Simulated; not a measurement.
**SiO2 (001): what the settings of a slab run do**

How much do vacuum, thickness, mesh, cutoff and the like matter for a slab of SiO2 (001)? Settings are changed run by run, sound or not.

Computed with an electronic-structure code (DFT PBE, scalar-relativistic, plane waves, PAW, unless a step's input says otherwise).

### 1 The starting structure

It takes space group P-4 (No. 81, tetragonal). Conventional cell: a = 5.027 Å, b = 5.027 Å, c = 24.223 Å, α = 90.00°, β = 90.00°, γ = 90.00°. O (site symmetry 1) is surrounded by 1 Si at 1.63 Å. Si (site symmetry 2) has 4 O at 1.63 Å in its first shell of neighbours. O (site symmetry 1) has 2 Si at 1.63 Å in its first shell of neighbours. Around Si (site symmetry -4) lie 4 O at 1.63 Å.

Coordinates:

```cif
data_structure
_symmetry_space_group_name_H-M 'P 1'
_symmetry_Int_Tables_number 1
_cell_length_a 5.0267
_cell_length_b 5.0267
_cell_length_c 24.2235
_cell_angle_alpha 90.000
_cell_angle_beta 90.000
_cell_angle_gamma 90.000
_cell_volume 612.08
loop_
_atom_site_label
_atom_site_type_symbol
_atom_site_fract_x
_atom_site_fract_y
_atom_site_fract_z
_atom_site_occupancy
O1 O 0.75000 0.09201 0.30962 1
O2 O 0.25000 0.90799 0.30962 1
Si1 Si 0.50000 0.00000 0.34769 1
O3 O 0.40799 0.25000 0.38577 1
O4 O 0.59201 0.75000 0.38577 1
Si2 Si 0.50000 0.50000 0.42385 1
O5 O 0.25000 0.59201 0.46192 1
O6 O 0.75000 0.40799 0.46192 1
Si3 Si 0.00000 0.50000 0.50000 1
O7 O 0.90799 0.75000 0.53808 1
O8 O 0.09201 0.25000 0.53808 1
Si4 Si 0.00000 0.00000 0.57615 1
O9 O 0.75000 0.09201 0.61423 1
O10 O 0.25000 0.90799 0.61423 1
Si5 Si 0.50000 0.00000 0.65231 1
O11 O 0.40799 0.25000 0.69038 1
O12 O 0.59201 0.75000 0.69038 1
```

It is a (001) slab, 9.2 Å thick as cut, with 15 Å of vacuum; its outer planes are O (top) and O (bottom), with the atoms at the bulk's places. The base run, made before with the input below, converged in 12 cycles: energy -9991.9121 eV, largest force 0.709 eV/Å, work function 9.27 eV, gap on the mesh 0.08 eV, too small against the smearing to count.

File input.yaml:

```yaml
crystal:
  lattice:
    - [5.0267385392, 0.0, 0.0]
    - [0.0, 5.0267385392, 0.0]
    - [0.0, 0.0, 24.2234766763]
  atoms:
    - { symbol: O, position: [0.75, 0.0920112602, 0.3096169926] }
    - { symbol: O, position: [0.25, 0.9079887398, 0.3096169926] }
    - { symbol: Si, position: [0.5, 0.0, 0.3476935941] }
    - { symbol: O, position: [0.4079887398, 0.25, 0.3857701956] }
    - { symbol: O, position: [0.5920112602, 0.75, 0.3857701956] }
    - { symbol: Si, position: [0.5, 0.5, 0.4238467971] }
    - { symbol: O, position: [0.25, 0.5920112602, 0.4619233985] }
    - { symbol: O, position: [0.75, 0.4079887398, 0.4619233985] }
    - { symbol: Si, position: [0.0, 0.5, 0.5] }
    - { symbol: O, position: [0.9079887398, 0.75, 0.5380766015] }
    - { symbol: O, position: [0.0920112602, 0.25, 0.5380766015] }
    - { symbol: Si, position: [0.0, 0.0, 0.5761532029] }
    - { symbol: O, position: [0.75, 0.0920112602, 0.6142298044] }
    - { symbol: O, position: [0.25, 0.9079887398, 0.6142298044] }
    - { symbol: Si, position: [0.5, 0.0, 0.6523064059] }
    - { symbol: O, position: [0.4079887398, 0.25, 0.6903830074] }
    - { symbol: O, position: [0.5920112602, 0.75, 0.6903830074] }
basis:
  ecutwfc: 420
kpoints:
  mp_grid: { grid: [5, 5, 1] }
hamiltonian:
  xc: pbe
scf:
  occupations: { method: gaussian, width: 0.05 }
output:
  forces: true
  stress: true
  eigenvalues: true
efield:
  axis: 3
  dipole_correction: true
  ramp_width: 0.04
```

### 2 Try: no dipole correction, vacuum of 5 Å

File input.yaml:

```yaml
crystal:
  lattice:
    - [5.0267385392, 0.0, 0.0]
    - [0.0, 5.0267385392, 0.0]
    - [0.0, 0.0, 14.2234766762]
  atoms:
    - { symbol: O, position: [0.75, 0.0920112602, 0.1757657468] }
    - { symbol: O, position: [0.25, 0.9079887398, 0.1757657468] }
    - { symbol: Si, position: [0.5, 0.0, 0.2406125974] }
    - { symbol: O, position: [0.4079887398, 0.25, 0.3054594481] }
    - { symbol: O, position: [0.5920112602, 0.75, 0.3054594481] }
    - { symbol: Si, position: [0.5, 0.5, 0.3703062987] }
    - { symbol: O, position: [0.25, 0.5920112602, 0.4351531494] }
    - { symbol: O, position: [0.75, 0.4079887398, 0.4351531494] }
    - { symbol: Si, position: [0.0, 0.5, 0.5] }
    - { symbol: O, position: [0.9079887398, 0.75, 0.5648468506] }
    - { symbol: O, position: [0.0920112602, 0.25, 0.5648468506] }
    - { symbol: Si, position: [0.0, 0.0, 0.6296937013] }
    - { symbol: O, position: [0.75, 0.0920112602, 0.6945405519] }
    - { symbol: O, position: [0.25, 0.9079887398, 0.6945405519] }
    - { symbol: Si, position: [0.5, 0.0, 0.7593874026] }
    - { symbol: O, position: [0.4079887398, 0.25, 0.8242342532] }
    - { symbol: O, position: [0.5920112602, 0.75, 0.8242342532] }
basis:
  ecutwfc: 420
kpoints:
  mp_grid: { grid: [5, 5, 1] }
hamiltonian:
  xc: pbe
scf:
  occupations: { method: gaussian, width: 0.05 }
output:
  forces: true
  stress: true
  eigenvalues: true
```

Command:

```
$ dft run input.yaml --threads 2 --pin off --max-ram 5120MiB --backend cpu --events-out ev --progress --plain --runs-dir out
```

Standard output, shortened:

```text
Warning: RAYON_NUM_THREADS=2 ignored (pool sized by the plan → 2); use --threads N
[...]
Pseudopotentials: kind: paw
Pseudopotential: O, paw, valence charge 6, recommended cutoff 420 eV (normal), O.paw
Pseudopotential: Si, paw, valence charge 4, recommended cutoff 420 eV (normal), Si.paw
Functional definition: PBE
[...]
Crystal: 17 atoms, lattice volume = 359.400 Å³
Basis set: ecut = 420 eV, 7059 PW (Γ), exchange–correlation on 72×72×192 points (8 copies of the dense FFT grid, shifted against one another)
Bands: 63, of which v1, the nominal top of the filled ones, is band 46 counted from 1 (45 counted from 0)
Symmetry: 4 space group operations
Space group: P-4 (ITA 81), of the structure as read, at distance tolerance 7.1e-5 Å
k-points: 7 of 25
[...]
SCF iter   1: F=—  HF=-9992.226540 eV  |F-HF|=—  |Δ(HF+E_count)|=         —  Δρ=1.29e-2  dr2=1.18e0  ethr=1.77e-3  ⟨swp⟩=6.3  Hψ=2222  notcnv=0  defer=46
[...]
SCF iter  12: F=-9991.920394 eV  HF=-9991.920394 eV  |F-HF|=6.42e-9  |Δ(HF+E_count)|=   1.02e-8  Δρ=1.59e-6  dr2=4.35e-9  ethr=1.09e-10  ⟨swp⟩=13.0  Hψ=1640  notcnv=0
[...]
SCF converged after 12 iterations
Free energy (F): -9991.920394 eV
[...]
E sigma→0 (E₀):  -9991.914461 eV
Entropy (-TS):   -0.011866 eV (-0.698 meV/atom)
Fermi energy:    -2.202681 eV
[...]
--- Forces (eV/Å), atoms counted from 1 ---
  atom   1  O      0.24859599    -0.16512591    -0.64571382
  atom   2  O     -0.24859599     0.16512591    -0.64571382
  atom   3  Si    -0.00000000     0.00000000     0.47211336
  atom   4  O      0.00836305     0.25693766     0.38161892
  atom   5  O     -0.00836305    -0.25693766     0.38161892
  atom   6  Si     0.00000000     0.00000000     0.03695507
  atom   7  O      0.00296534    -0.00568163     0.01364526
  atom   8  O     -0.00296534     0.00568163     0.01364526
[...]
--- Stress (GPa, compression-positive) ---
       -0.432784      -0.000001      -0.000000
        0.000001      -0.432784      -0.000000
       -0.000000      -0.000000       1.763839
  P = ⅓ Tr σ = 0.2994 GPa (2.994 kbar)
--- Band table (eV; the first three rows and the last of 7) ---
[...]
```

It took 7.6 s on 2 threads of Arm Neoverse V2, shared host; peak memory 0.56 GiB.

### 3 Try: occupations gaussian 1.5 eV

The cell repeats along c, and a dipole correction in the vacuum removes the field between the copies.

File input.yaml:

```yaml
crystal:
  lattice:
    - [5.0267385392, 0.0, 0.0]
    - [0.0, 5.0267385392, 0.0]
    - [0.0, 0.0, 24.2234766763]
  atoms:
    - { symbol: O, position: [0.75, 0.0920112602, 0.3096169926] }
    - { symbol: O, position: [0.25, 0.9079887398, 0.3096169926] }
    - { symbol: Si, position: [0.5, 0.0, 0.3476935941] }
    - { symbol: O, position: [0.4079887398, 0.25, 0.3857701956] }
    - { symbol: O, position: [0.5920112602, 0.75, 0.3857701956] }
    - { symbol: Si, position: [0.5, 0.5, 0.4238467971] }
    - { symbol: O, position: [0.25, 0.5920112602, 0.4619233985] }
    - { symbol: O, position: [0.75, 0.4079887398, 0.4619233985] }
    - { symbol: Si, position: [0.0, 0.5, 0.5] }
    - { symbol: O, position: [0.9079887398, 0.75, 0.5380766015] }
    - { symbol: O, position: [0.0920112602, 0.25, 0.5380766015] }
    - { symbol: Si, position: [0.0, 0.0, 0.5761532029] }
    - { symbol: O, position: [0.75, 0.0920112602, 0.6142298044] }
    - { symbol: O, position: [0.25, 0.9079887398, 0.6142298044] }
    - { symbol: Si, position: [0.5, 0.0, 0.6523064059] }
    - { symbol: O, position: [0.4079887398, 0.25, 0.6903830074] }
    - { symbol: O, position: [0.5920112602, 0.75, 0.6903830074] }
basis:
  ecutwfc: 420
kpoints:
  mp_grid: { grid: [5, 5, 1] }
hamiltonian:
  xc: pbe
scf:
  occupations: { method: gaussian, width: 1.5 }
output:
  forces: true
  stress: true
  eigenvalues: true
efield:
  axis: 3
  dipole_correction: true
  ramp_width: 0.04
```

Command:

```
$ dft run input.yaml --threads 2 --pin off --max-ram 5120MiB --backend cpu --events-out ev --progress --plain --runs-dir out
```

Standard output, shortened:

```text
[...]
SCF converged after 8 iterations
Free energy (F): -9995.920548 eV
[...]
E sigma→0 (E₀):  -9993.107993 eV
Entropy (-TS):   -5.625109 eV (-330.889 meV/atom)
Fermi energy:    -4.327925 eV
Dipole field:    D = -0.000001 V/Å  (p = -0.000003 e·Å, saw-weighted, corrected)
Work function:   Φ+ = 8.6418 eV   Φ− = 8.6417 eV
Levels:          The Fermi level and band energies are counted from a zero that moves with the ramp; work functions are not
[...]
--- Forces (eV/Å), atoms counted from 1 ---
  atom   1  O      0.24344577     0.16236320    -0.19907580
  atom   2  O     -0.24344577    -0.16236320    -0.19907580
  atom   3  Si     0.00000000     0.00000000    -0.81725013
  atom   4  O     -0.08354316     0.44949338     0.72547035
  atom   5  O      0.08354316    -0.44949338     0.72547035
  atom   6  Si     0.00000000     0.00000000    -0.51048021
  atom   7  O     -0.05849551    -0.00692728     0.14581672
  atom   8  O      0.05849551     0.00692728     0.14581672
[...]
--- Stress (GPa, compression-positive) ---
        0.644356      -0.000000       0.000000
        0.000001       0.644357       0.000000
        0.000000       0.000000       0.789476
  P = ⅓ Tr σ = 0.6927 GPa (6.927 kbar)
--- Band table (eV; the first three rows and the last of 13) ---
[...]
```

It took 30 s on 2 threads of Arm Neoverse V2, shared host; peak memory 1.1 GiB.

This gives work function 8.64 eV.

### 4 Setting: isolated along c

Along c the cell is not periodic, so the sheet has no images above or below.

Changes to input.yaml since step 3:

```diff
@@ -23,2 +23,3 @@
     - { symbol: O, position: [0.5920112602, 0.75, 0.6903830074] }
+  periodic: [true, true, false]
 basis:
@@ -30,3 +31,3 @@
 scf:
-  occupations: { method: gaussian, width: 1.5 }
+  occupations: { method: gaussian, width: 0.05 }
 output:
@@ -35,5 +36 @@
   eigenvalues: true
-efield:
-  axis: 3
-  dipole_correction: true
-  ramp_width: 0.04
```

Command:

```
$ dft run input.yaml --threads 2 --pin off --max-ram 5120MiB --backend cpu --events-out ev --progress --plain --runs-dir out
```

Standard output, shortened:

```text
Warning: crystal.periodic: the lattice vector that does not repeat stood 0.000° off the slab's normal, 24.223 Å along it as the deck builds it. The run solves the slab on a vector along the normal, 42.247 Å long, with every atom where it was (on the deck's vector they left 15.00 Å outside [...]
Warning: RAYON_NUM_THREADS=2 ignored (pool sized by the plan → 2); use --threads N
[...]
[... 4 set-up lines as earlier in the session ...]
[...]
Crystal: 17 atoms, lattice volume = 1067.500 Å³
Basis set: ecut = 420 eV, 20913 PW (Γ), exchange–correlation on 72×72×576 points (8 copies of the dense FFT grid, shifted against one another)
Bands: 63, of which v1, the nominal top of the filled ones, is band 46 counted from 1 (45 counted from 0)
[... 1 set-up line as earlier in the session ...]
Space group: P-4 (ITA 81), of the structure as read, at distance tolerance 1.0e-4 Å
k-points: 7 of 25
[...]
SCF iter  12: F=-9991.918077 eV  HF=-9991.918077 eV  |F-HF|=1.99e-7  |Δ(HF+E_count)|=   2.38e-7  Δρ=1.10e-6  dr2=8.92e-9  ethr=1.09e-10  ⟨swp⟩=26.0  Hψ=3532  notcnv=0
[...]
SCF converged after 12 iterations
Free energy (F): -9991.918077 eV
[...]
E sigma→0 (E₀):  -9991.912140 eV
Entropy (-TS):   -0.011874 eV (-0.698 meV/atom)
Fermi energy:    -9.272600 eV
[...]
--- Forces (eV/Å), atoms counted from 1 ---
  atom   1  O      0.24741955    -0.16462269    -0.64407749
  atom   2  O     -0.24741955     0.16462269    -0.64407749
  atom   3  Si     0.00000000     0.00000000     0.47222292
  atom   4  O      0.00817543     0.25748668     0.38180772
  atom   5  O     -0.00817543    -0.25748668     0.38180772
  atom   6  Si     0.00000000     0.00000000     0.03714132
  atom   7  O      0.00292284    -0.00566253     0.01368058
  atom   8  O     -0.00292284     0.00566253     0.01368058
[...]
--- 2D stress c σ (N/m, compression-positive) ---
       -0.616463      -0.000002      -0.000000
        0.000002      -0.616463       0.000000
        0.000000       0.000000       0.000000
  P = ½ c Tr σ = -0.6165 N/m
--- Band table (eV; the first three rows and the last of 7) ---
[...]
  ° read free of the cell's end (the report's vacuum.weakly_bound_levels)
```

It took 28 s on 2 threads of Arm Neoverse V2, shared host; peak memory 1.2 GiB.

Read from this run: work function 9.27 eV; gap on the mesh 0.08 eV, too small against the smearing to count.

### 5 Setting: occupations fixed

Changes to input.yaml since step 4:

```diff
@@ -23,3 +23,2 @@
     - { symbol: O, position: [0.5920112602, 0.75, 0.6903830074] }
-  periodic: [true, true, false]
 basis:
@@ -31,3 +30,4 @@
 scf:
-  occupations: { method: gaussian, width: 0.05 }
+  occupations: { method: fixed }
+  max_iter: 81
 output:
@@ -36 +36,5 @@
   eigenvalues: true
+efield:
+  axis: 3
+  dipole_correction: true
+  ramp_width: 0.04
```

Command:

```
$ dft run input.yaml --threads 2 --pin off --max-ram 5120MiB --backend cpu --events-out ev --progress --plain --runs-dir out
```

Standard output, shortened:

```text
[...]
SCF converged after 12 iterations
Stability not checked: this state was not tested for a lower state beside it, because the mixer in use, unlike msr1, does not test its closes by its own steps (another_mixer; see scf.mixing.algorithm and scf.lower_state_search)
Free energy (F): -9991.914940 eV
[...]
E sigma→0 (E₀):  -9991.914940 eV
Fermi energy:    -5.159032 eV
Dipole field:    D = -0.000001 V/Å  (p = -0.000003 e·Å, saw-weighted, corrected)
Work function:   Φ+ = 9.3091 eV   Φ− = 9.3090 eV
Levels:          The Fermi level and band energies are counted from a zero that moves with the ramp; work functions are not
[...]
--- Forces (eV/Å), atoms counted from 1 ---
  atom   1  O      0.25149059    -0.16898852    -0.65064551
  atom   2  O     -0.25149059     0.16898852    -0.65064551
  atom   3  Si     0.00000000     0.00000000     0.49246032
  atom   4  O      0.01024886     0.25416864     0.37864818
  atom   5  O     -0.01024886    -0.25416864     0.37864818
  atom   6  Si     0.00000000     0.00000000     0.03787822
  atom   7  O      0.00260011    -0.00476404     0.01278124
  atom   8  O     -0.00260011     0.00476404     0.01278124
[...]
--- Stress (GPa, compression-positive) ---
       -0.261975      -0.000001       0.000000
        0.000001      -0.261990       0.000000
        0.000000       0.000000       1.043831
  P = ⅓ Tr σ = 0.1733 GPa (1.733 kbar)
--- Band table (eV; the first three rows and the last of 13) ---
[...]
```

Wall time 31 s (2 threads of Arm Neoverse V2, shared host); peak memory 0.98 GiB.

Read from this run: gap on the mesh 0.08 eV (a mesh can miss band crossings, so it may be none).

### 6 Setting: k mesh 1×1×1

Changes to input.yaml since step 5:

```diff
@@ -26,3 +26,3 @@
 kpoints:
-  mp_grid: { grid: [5, 5, 1] }
+  mp_grid: { grid: [1, 1, 1] }
 hamiltonian:
@@ -30,4 +30,3 @@
 scf:
-  occupations: { method: fixed }
-  max_iter: 81
+  occupations: { method: gaussian, width: 0.05 }
 output:
```

Command:

```
$ dft run input.yaml --threads 2 --pin off --max-ram 5120MiB --backend cpu --events-out ev --progress --plain --runs-dir out
```

Standard output, shortened:

```text
[...]
SCF converged after 24 iterations
Free energy (F): -9990.745699 eV
[...]
E sigma→0 (E₀):  -9990.703455 eV
Entropy (-TS):   -0.084489 eV (-4.970 meV/atom)
Fermi energy:    -5.063752 eV
Dipole field:    D = -0.000077 V/Å  (p = -0.000259 e·Å, saw-weighted, corrected)
Work function:   Φ+ = 9.2507 eV   Φ− = 9.2487 eV
Levels:          The Fermi level and band energies are counted from a zero that moves with the ramp; work functions are not
[...]
--- Forces (eV/Å), atoms counted from 1 ---
  atom   1  O      0.09049164    -0.24958320    -0.62933468
  atom   2  O     -0.09049164     0.24958320    -0.62933468
  atom   3  Si     0.00000000     0.00000000     0.35400852
  atom   4  O     -0.67615060     0.26175644     0.57516744
  atom   5  O      0.67615060    -0.26175644     0.57516744
  atom   6  Si     0.00000000     0.00000000    -0.14442151
  atom   7  O      0.00561506     0.61286614     0.04658609
  atom   8  O     -0.00561506    -0.61286614     0.04658609
[...]
--- Stress (GPa, compression-positive) ---
        0.036506       0.000036       0.000000
        0.000035       0.036450       0.000000
        0.000000       0.000000       0.781170
  P = ⅓ Tr σ = 0.2847 GPa (2.847 kbar)
--- Band table (eV) ---
[...]
```

Wall time 3.1 s (2 threads of Arm Neoverse V2, shared host); peak memory 0.49 GiB.

Read from this run: work function 9.25 eV; gap on the mesh 0.06 eV, too small against the smearing to count.

### 7 Try: field of 0.6 V/Å along c

Changes to input.yaml since step 6:

```diff
@@ -26,3 +26,3 @@
 kpoints:
-  mp_grid: { grid: [1, 1, 1] }
+  mp_grid: { grid: [5, 5, 1] }
 hamiltonian:
@@ -31,2 +31,3 @@
   occupations: { method: gaussian, width: 0.05 }
+  max_iter: 90
 output:
@@ -39 +40,2 @@
   ramp_width: 0.04
+  amplitude: 0.6
```

Command:

```
$ dft run input.yaml --threads 2 --pin off --max-ram 5120MiB --backend cpu --events-out ev --progress --plain --runs-dir out
```

Standard output, shortened:

```text
[...]
SCF converged after 26 iterations
Free energy (F): -9992.163970 eV
[...]
E sigma→0 (E₀):  -9992.157258 eV
Entropy (-TS):   -0.013423 eV (-0.790 meV/atom)
Fermi energy:    -5.125838 eV
Dipole field:    D = 0.242345 V/Å  (p = 0.819750 e·Å, saw-weighted, corrected)
Work function:   not extracted (applied field tilts the vacuum); planar V_es + V_field profile in the machine report
Levels:          The Fermi level and band energies are counted from a zero that moves with the ramp; work functions are not
[...]
--- Forces (eV/Å), atoms counted from 1 ---
  atom   1  O      0.18614582    -0.19380927    -0.67539588
  atom   2  O     -0.18614582     0.19380927    -0.67539588
  atom   3  Si     0.00000000     0.00000000     0.50609856
  atom   4  O     -0.00362281     0.26614129     0.38379943
  atom   5  O      0.00362281    -0.26614129     0.38379943
  atom   6  Si     0.00000000     0.00000000     0.03348393
  atom   7  O      0.00061950    -0.00411272     0.01667034
  atom   8  O     -0.00061950     0.00411272     0.01667034
[...]
--- Stress (GPa, compression-positive) ---
       -0.187022      -0.044625       0.000000
       -0.044624      -0.198642       0.000000
        0.000000       0.000000       1.099549
  P = ⅓ Tr σ = 0.2380 GPa (2.380 kbar)
--- Band table (eV; the first three rows and the last of 13) ---
[...]
```

Run time: 52 s. Hardware: 2 threads of Arm Neoverse V2, shared host; peak memory 0.96 GiB.

### 8 Setting: occupations cold 0.2 eV

Changes to input.yaml since step 7:

```diff
@@ -30,4 +30,3 @@
 scf:
-  occupations: { method: gaussian, width: 0.05 }
-  max_iter: 90
+  occupations: { method: cold, width: 0.2 }
 output:
@@ -40,2 +39 @@
   ramp_width: 0.04
-  amplitude: 0.6
```

Command:

```
$ dft run input.yaml --threads 2 --pin off --max-ram 5120MiB --backend cpu --events-out ev --progress --plain --runs-dir out
```

Standard output, shortened:

```text
[...]
SCF converged after 12 iterations
Stability not checked: this state was not tested for a lower state beside it, because cold or Methfessel-Paxton smearing, or corrected tetrahedra, fill the levels in a way that the test cannot read (fill_not_monotonic; see scf.lower_state_search)
Free energy (F): -9991.904704 eV
[...]
E sigma→0 (E₀):  -9991.895845 eV
Entropy (-TS):   -0.026576 eV (-1.563 meV/atom)
Fermi energy:    -5.105841 eV
Step filling:    the computed levels leave a gap of 0.0987 eV = 0.5 smearing widths at the electron count; against every level under it full and every level over it empty, smearing changes F+E_penalty+E_count by +18.259 meV and its σ→0 estimate by +27.118 meV
Dipole field:    D = -0.000007 V/Å  (p = -0.000023 e·Å, saw-weighted, corrected)
Work function:   Φ+ = 9.2701 eV   Φ− = 9.2699 eV
Levels:          The Fermi level and band energies are counted from a zero that moves with the ramp; work functions are not
[...]
--- Forces (eV/Å), atoms counted from 1 ---
  atom   1  O      0.22046643    -0.06688485    -0.59119951
  atom   2  O     -0.22046643     0.06688485    -0.59119951
  atom   3  Si     0.00000000     0.00000000     0.34477271
  atom   4  O      0.01058831     0.29143596     0.38858916
  atom   5  O     -0.01058831    -0.29143596     0.38858916
  atom   6  Si     0.00000000     0.00000000     0.03548626
  atom   7  O     -0.00037465    -0.01273752     0.01808291
  atom   8  O      0.00037465     0.01273752     0.01808291
[...]
--- Stress (GPa, compression-positive) ---
       -0.208282       0.000006       0.000000
        0.000008      -0.208280       0.000000
        0.000000       0.000000       1.010322
  P = ⅓ Tr σ = 0.1979 GPa (1.979 kbar)
--- Band table (eV; the first three rows and the last of 13) ---
[...]
```

Run time: 26 s. Hardware: 2 threads of Arm Neoverse V2, shared host; peak memory 0.94 GiB.

This gives work function 9.27 eV; gap on the mesh 0.10 eV, too small against the smearing to count.

(Part 1 of 2 ends here.)
